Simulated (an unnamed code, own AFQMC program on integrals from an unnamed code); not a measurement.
# ZrB (quartet): AFQMC on the coupled-cluster ladder at distance Zr1–B2 = 3.280 Å, def2-SVP

Aim: compute ZrB (quartet) with auxiliary-field quantum Monte Carlo on the same integrals as coupled cluster, and set the energies side by side.

Method: def2-SVP, frozen cores; program: unnamed code, Gaussian basis, and an in-house AFQMC program on its integrals; all values are calculated.

To be run: PBE (unrestricted); r2SCAN (unrestricted); PBE0 (unrestricted); B3LYP (unrestricted); wB97M-V (unrestricted); B2PLYP (unrestricted); CCSD(T) on UHF; CCSDT(Q) on UHF; Phaseless AFQMC, CISD trial on UHF; CCSD(T) on ROHF; CCSDT(Q) on ROHF; Phaseless AFQMC, CISD trial on ROHF.

3 further runs of the same task are left out: 3 that didn't finish.

### 1 The geometry

The geometry derives from a PBE0/def2-TZVP stationary point (not a proven minimum). One bond is set to the value named and the two fragments are kept rigid. No spin-orbit coupling is included. Elements past krypton take def2 core potentials.

2 atoms, charge 0, spin multiplicity 4.

Atoms are counted from 1 here; the program's logs count them from 0.

No contacts short enough for the rule that draws bonds.

As a file:

```
Zr    0.0000    0.0000    0.0000
B     0.0000    0.0000    3.2800
```

### 2 PBE (unrestricted)

in.yaml reads:

```yaml
crystal:
  periodic: [false, false, false]
  atoms:
    - {symbol: Zr, position_ang: [0.000000, 0.000000, 0.000000]}
    - {symbol: B, position_ang: [0.000000, 0.000000, 3.280000]}
basis:
  gaussian: {orbitals: def2-SVP}
magnetization: {spin_polarized: true, initial_magnetization: 3}
hamiltonian: {xc: {name: PBE}}
output: {orbitals: {seedname: orbitals}}
```

Command:

```sh
dft run in.yaml --threads 1 --pin off --events-out ev --progress --plain --max-ram 1382MiB
```

Output:

```text
Functional definition: PBE
  name "PBE"
  cite "Perdew, Burke & Ernzerhof, Phys. Rev. Lett. 77, 3865 (1996) doi:10.1103/PhysRevLett.77.3865"
  parent pbe
  parameter kappa = 0.804
  parameter beta = 0.06672455060314922
  exchange = pbe_x(kappa = kappa, mu = beta*pi^2/3)
  correlation = pbe_c(beta = beta)
432 factors; their error is unknown
mean field evaluation 1: about -1942.4552 eV, gradient 1.7e1 eV
mean field evaluation 2: about -1863.6404 eV, gradient 5.4e1 eV
mean field evaluation 4: about -1922.4489 eV, gradient 4.4e1 eV
mean field evaluation 8: about -1945.9062 eV, gradient 9.0e-1 eV
mean field evaluation 16: about -1946.0143 eV, gradient 2.2e-5 eV
mean field evaluation 32: about -1940.9026 eV, gradient 1.8e1 eV
mean field evaluation 64: about -1946.1173 eV, gradient 7.4e-2 eV
mean field evaluation 96: about -1946.0677 eV, gradient 2.6e-2 eV
mean field evaluation 128: about -1942.4552 eV, gradient 1.7e1 eV
mean field evaluation 160: about -1945.7606 eV, gradient 2.9e0 eV
mean field evaluation 192: about -1945.1084 eV, gradient 7.4e0 eV
mean field evaluation 224: about -1945.9029 eV, gradient 2.3e0 eV
mean field evaluation 256: about -1946.1169 eV, gradient 2.8e-2 eV
mean field evaluation 288: about -1945.6392 eV, gradient 3.3e-1 eV
mean field evaluation 320: about -1946.1174 eV, gradient 1.3e-3 eV
mean field evaluation 352: about -1943.9136 eV, gradient 1.1e1 eV
mean field evaluation 384: about -1946.0436 eV, gradient 1.3e0 eV
mean field evaluation 416: about -1946.1389 eV, gradient 2.1e-1 eV
mean field evaluation 448: about -1946.1176 eV, gradient 7.7e-6 eV
mean field -1946.11761792 eV, -71.5185033325 hartree, gradient 7.8e-6 eV, S^2 4.215769; 29 other end points of the search recorded, 0 dependent functions left out
reference -1946.11765382 eV, -71.5185046520 hartree; 10, 7 occupied and 35, 38 virtual orbitals, 432 factors
Total energy: -1946.11765382 eV, -71.5185046520 hartree
```

Run time: 52 s. Hardware: 1 thread of Arm Neoverse V2, shared host.

From the report: ⟨S²⟩ of the determinant 4.216 (pure quartet: 3.75).

### 3 r2SCAN (unrestricted)

Edit in.yaml of step 2 so:

```diff
@@ -8,3 +8,2 @@
 magnetization: {spin_polarized: true, initial_magnetization: 3}
-hamiltonian: {xc: {name: PBE}}
-output: {orbitals: {seedname: orbitals}}
+hamiltonian: {xc: {name: r2SCAN}}
```

Same command.

Output, cut to the lines that bear on the results:

```text
Functional definition: r2SCAN
  name "r2SCAN"
  cite "Furness, Kaplan, Ning, Perdew & Sun, J. Phys. Chem. Lett. 11, 8208 (2020) doi:10.1021/acs.jpclett.0c02405"
  cite "Furness, Kaplan, Ning, Perdew & Sun, J. Phys. Chem. Lett. 11, 9248 (2020) doi:10.1021/acs.jpclett.0c03077"
  parent r2scan
[...]
432 factors; their error is unknown
[...]
mean field -1947.03904264 eV, -71.5523650667 hartree, gradient 1.4e-6 eV, S^2 4.536084; 51 other end points of the search recorded, 0 dependent functions left out
reference -1947.03906611 eV, -71.5523659290 hartree; 10, 7 occupied and 35, 38 virtual orbitals, 432 factors
Total energy: -1947.03906611 eV, -71.5523659290 hartree
```

It took 4.3 min on 1 thread of Arm Neoverse V2, shared host.

From the report: ⟨S²⟩ of the determinant 4.536 (pure quartet: 3.75). The determinant is far from a pure spin state, so its energy mixes those of several spin states (harmless only where they are near-degenerate, as at dissociation).

### 4 PBE0 (unrestricted)

Edit in.yaml of step 3 so:

```diff
@@ -8,2 +8,3 @@
 magnetization: {spin_polarized: true, initial_magnetization: 3}
-hamiltonian: {xc: {name: r2SCAN}}
+hamiltonian: {xc: {name: PBE0}}
+output: {orbitals: {seedname: orbitals}}
```

Launched as before.

Output, cut to the lines that bear on the results:

```text
Functional definition: PBE0
  name "PBE0"
  cite "Adamo & Barone, J. Chem. Phys. 110, 6158 (1999) doi:10.1063/1.478522"
  cite "Perdew, Burke & Ernzerhof, Phys. Rev. Lett. 77, 3865 (1996) doi:10.1103/PhysRevLett.77.3865"
  parent pbe
[...]
474 factors; integrals over basis functions are off by at most 3.7e-4 eV
[...]
mean field -1945.44683130 eV, -71.4938523791 hartree, gradient 7.0e-6 eV, S^2 4.415242; 22 other end points of the search recorded, 0 dependent functions left out
reference -1945.44685996 eV, -71.4938534323 hartree; 10, 7 occupied and 35, 38 virtual orbitals, 474 factors
Total energy: -1945.44685996 eV, -71.4938534323 hartree
```

Run time: 41 s. Hardware: 1 thread of Arm Neoverse V2, shared host.

From the report: ⟨S²⟩ of the determinant 4.415 (pure quartet: 3.75). The determinant is far from a pure spin state, so its energy mixes those of several spin states (harmless only where they are near-degenerate, as at dissociation).

### 5 B3LYP (unrestricted)

Edit in.yaml of step 4 so:

```diff
@@ -8,3 +8,2 @@
 magnetization: {spin_polarized: true, initial_magnetization: 3}
-hamiltonian: {xc: {name: PBE0}}
-output: {orbitals: {seedname: orbitals}}
+hamiltonian: {xc: {name: B3LYP}}
```

Same command.

Output, cut to the lines that bear on the results:

```text
Functional definition: B3LYP
  name "B3LYP"
  cite "Stephens, Devlin, Chabalowski & Frisch, J. Phys. Chem. 98, 11623 (1994) doi:10.1021/j100096a001"
  cite "Becke, Phys. Rev. A 38, 3098 (1988) doi:10.1103/PhysRevA.38.3098"
  cite "Lee, Yang & Parr, Phys. Rev. B 37, 785 (1988) doi:10.1103/PhysRevB.37.785"
  cite "Vosko, Wilk & Nusair, Can. J. Phys. 58, 1200 (1980) doi:10.1139/p80-159"
[...]
476 factors; their error is unknown
[...]
mean field -1947.42504444 eV, -71.5665503711 hartree, gradient 9.4e-6 eV, S^2 4.021973; 3 other end points of the search recorded, 0 dependent functions left out
reference -1947.42523325 eV, -71.5665573097 hartree; 10, 7 occupied and 35, 38 virtual orbitals, 476 factors
Total energy: -1947.42523325 eV, -71.5665573097 hartree
```

Wall time 28 s (1 thread of Arm Neoverse V2, shared host).

From the report: ⟨S²⟩ of the determinant 4.022 (pure quartet: 3.75).

### 6 wB97M-V (unrestricted)

Edit in.yaml of step 5 so:

```diff
@@ -8,2 +8,3 @@
 magnetization: {spin_polarized: true, initial_magnetization: 3}
-hamiltonian: {xc: {name: B3LYP}}
+hamiltonian: {xc: {name: wB97M-V}}
+output: {orbitals: {seedname: orbitals}}
```

Same command.

Output, cut to the lines that bear on the results:

```text
Functional definition: wB97M-V
  name "wB97M-V"
  cite "Mardirossian & Head-Gordon, J. Chem. Phys. 144, 214110 (2016) doi:10.1063/1.4952647"
  cite "Becke, J. Chem. Phys. 107, 8554 (1997) doi:10.1063/1.475007"
  cite "Vydrov & Van Voorhis, J. Chem. Phys. 133, 244103 (2010) doi:10.1063/1.3521275"
  # Of w^i u^j: cxij and so on, Table III.
[...]
  gx(w, u) = 1 - cx + cx01*u + cx10*w
  gss(w, u) = css00 + css04*u^4 + css10*w + css20*w^2 + css43*w^4*u^3
  gos(w, u) = cos00 + cos10*w + (cos20 + cos21*u)*w^2 + (cos60 + cos61*u)*w^6
[...]
      + integral(e_c_pw_mod_opposite_spin*gos(b97_w_opposite, b97_u_opposite)) + vv10(b, c)
461 factors; their error is unknown
134 factors; integrals over basis functions are off by at most 6.8e-5 eV
[...]
mean field -1944.05204437 eV, -71.4425949049 hartree, gradient 6.1e-6 eV, S^2 3.814156; 6 other end points of the search recorded, 0 dependent functions left out
reference -1944.05208280 eV, -71.4425963169 hartree; 10, 7 occupied and 35, 38 virtual orbitals, 461 factors
Total energy: -1944.05208280 eV, -71.4425963169 hartree
```

It took 39 s on 1 thread of Arm Neoverse V2, shared host; peak memory 0.25 GiB.

From the report: ⟨S²⟩ of the determinant 3.814 (pure quartet: 3.75).

### 7 B2PLYP (unrestricted)

Edit in.yaml of step 6 so:

```diff
@@ -8,3 +8,3 @@
 magnetization: {spin_polarized: true, initial_magnetization: 3}
-hamiltonian: {xc: {name: wB97M-V}}
-output: {orbitals: {seedname: orbitals}}
+hamiltonian: {xc: {name: B2PLYP}}
+correlation: {electrons: outside_noble_gas}
```

The command is unchanged.

Output, cut to the lines that bear on the results:

```text
Functional definition: B2PLYP
  name "B2PLYP"
  cite "Grimme, J. Chem. Phys. 124, 034108 (2006) doi:10.1063/1.2148954"
  cite "Becke, Phys. Rev. A 38, 3098 (1988) doi:10.1103/PhysRevA.38.3098"
  cite "Lee, Yang & Parr, Phys. Rev. B 37, 785 (1988) doi:10.1103/PhysRevB.37.785"
[...]
474 factors; integrals over basis functions are off by at most 3.7e-4 eV
[...]
mean field -1940.70764899 eV, -71.3196906414 hartree, gradient 6.8e-8 eV, S^2 4.042350; 16 other end points of the search recorded, 0 dependent functions left out
5 core orbitals not correlated: weight in the atoms' cores, before any rotation towards them, 1.000 or more for the frozen orbitals, at most 0.000 for the correlated occupied ones
reference -1940.70776741 eV, -71.3196949933 hartree; 5, 2 occupied and 35, 38 virtual orbitals, 474 factors
second order -2.88592911 eV of doubles, -0.00000000 eV of singles
Total energy: -1941.48696827 eV, -71.3483300967 hartree
```

Wall time 62 s (1 thread of Arm Neoverse V2, shared host).

From the report: ⟨S²⟩ of the determinant 4.042 (pure quartet: 3.75).

### 8 CCSD(T) on UHF

Edit in.yaml of step 7 so:

```diff
@@ -8,3 +8,2 @@
 magnetization: {spin_polarized: true, initial_magnetization: 3}
-hamiltonian: {xc: {name: B2PLYP}}
-correlation: {electrons: outside_noble_gas}
+correlation: {method: ccsd_t, electrons: outside_noble_gas, hamiltonian_folder: ham}
```

Same command.

Output, cut to the lines that bear on the results:

```text
Functional definition: HF
  name "HF"
  cite "Fock, Z. Phys. 61, 126 (1930) doi:10.1007/BF01340294"
  parent pbe
[...]
474 factors; integrals over basis functions are off by at most 3.7e-4 eV
[...]
mean field -1930.37185312 eV, -70.9398571491 hartree, gradient 4.3e-9 eV, S^2 4.675946; 65 other end points of the search recorded, 0 dependent functions left out
determinant -1930.37185312 eV, -70.9398571491 hartree, with singles and doubles -1932.95172306 eV, -71.0346656206 hartree
determinant -1930.33007562 eV, -70.9383218544 hartree, with singles and doubles -1933.15707701 eV, -71.0422122391 hartree
determinant -1930.32411942 eV, -70.9381029679 hartree, with singles and doubles -1933.25312087 eV, -71.0457417858 hartree
determinant -1930.32398522 eV, -70.9380980364 hartree, with singles and doubles -1933.25297011 eV, -71.0457362456 hartree
[...]
determinant -1929.98831173 eV, -70.9257622630 hartree, with singles and doubles -1933.16895891 eV, -71.0426488908 hartree
determinant -1929.90105539 eV, -70.9225556517 hartree, with singles and doubles -1932.88508266 eV, -71.0322166311 hartree
determinant -1929.86222573 eV, -70.9211286880 hartree, with singles and doubles -1932.98975900 eV, -71.0360634156 hartree
determinant -1929.69798018 eV, -70.9150927755 hartree, with singles and doubles -1932.88349807 eV, -71.0321583987 hartree
5 core orbitals not correlated: weight in the atoms' cores, before any rotation towards them, 0.999 or more for the frozen orbitals, at most 0.000 for the correlated occupied ones
reference -1930.32411943 eV, -70.9381029684 hartree; 5, 2 occupied and 35, 38 virtual orbitals, 474 factors
second order -1.87206823 eV of doubles, -0.00000000 eV of singles
cycle   1  -2.95013024 eV  change    5.0e-6 eV  update   7.9e-4
[...]
cycle   9  -2.95014425 eV  change   -4.1e-7 eV  update   6.6e-6
perturbative correction -0.16602416 eV, -0.0061012752 hartree
Total energy: -1933.44028784 eV, -71.0526200453 hartree
```

Wall time 36 s (1 thread of Arm Neoverse V2, shared host).

From the report: ⟨S²⟩ of the determinant 4.266 (pure quartet: 3.75); correlation -3.1162 eV; T1 0.091; largest double amplitude 0.11. The determinant is far from a pure spin state, so its energy mixes those of several spin states (harmless only where they are near-degenerate, as at dissociation).

This run also writes the integrals to the folder ham.

### 9 CCSDT(Q) on UHF

Edit in.yaml of step 8 so:

```diff
@@ -8,2 +8,2 @@
 magnetization: {spin_polarized: true, initial_magnetization: 3}
-correlation: {method: ccsd_t, electrons: outside_noble_gas, hamiltonian_folder: ham}
+correlation: {method: ccsdt_q, electrons: outside_noble_gas}
```

Launched as before.

Output, cut to the lines that bear on the results:

```text
Functional definition: HF
  name "HF"
  cite "Fock, Z. Phys. 61, 126 (1930) doi:10.1007/BF01340294"
  parent pbe
[...]
793 factors; integrals over basis functions are off by at most 1.6e-7 eV
[...]
mean field -1930.37186875 eV, -70.9398577234 hartree, gradient 2.1e-6 eV, S^2 4.675948; 76 other end points of the search recorded, 0 dependent functions left out
determinant -1930.37186875 eV, -70.9398577234 hartree, with singles and doubles -1932.95175733 eV, -71.0346668802 hartree
determinant -1930.33009693 eV, -70.9383226373 hartree, with singles and doubles -1933.15712264 eV, -71.0422139162 hartree
determinant -1930.32414533 eV, -70.9381039202 hartree, with singles and doubles -1933.25316628 eV, -71.0457434549 hartree
determinant -1930.32401113 eV, -70.9380989883 hartree, with singles and doubles -1933.25301576 eV, -71.0457379232 hartree
[...]
determinant -1929.97946646 eV, -70.9254372054 hartree, with singles and doubles -1932.99507107 eV, -71.0362586307 hartree
determinant -1929.90107562 eV, -70.9225563952 hartree, with singles and doubles -1932.88512778 eV, -71.0322182892 hartree
determinant -1929.86225973 eV, -70.9211299376 hartree, with singles and doubles -1932.98981017 eV, -71.0360652963 hartree
determinant -1929.69800050 eV, -70.9150935222 hartree, with singles and doubles -1932.88353216 eV, -71.0321596512 hartree
5 core orbitals not correlated: weight in the atoms' cores, before any rotation towards them, 0.999 or more for the frozen orbitals, at most 0.000 for the correlated occupied ones
reference -1930.32414533 eV, -70.9381039202 hartree; 5, 2 occupied and 35, 38 virtual orbitals, 793 factors
second order -1.87208869 eV of doubles, -0.00000000 eV of singles
cycle   1  -2.36874641 eV  change   -5.0e-1 eV  update   1.0e-1
[...]
cycle  63  -3.25606799 eV  change    4.3e-7 eV  update   5.4e-7
perturbative correction -0.03753276 eV, -0.0013793036 hartree
Total energy: -1933.61774609 eV, -71.0591415156 hartree
```

Run time: 84 s. Hardware: 1 thread of Arm Neoverse V2, shared host; peak memory 0.25 GiB.

From the report: ⟨S²⟩ of the determinant 4.266 (pure quartet: 3.75); correlation -3.2936 eV; T1 0.133; largest double amplitude 0.22. The determinant is far from a pure spin state, so its energy mixes those of several spin states (harmless only where they are near-degenerate, as at dissociation).

[end of part 1 of 2]
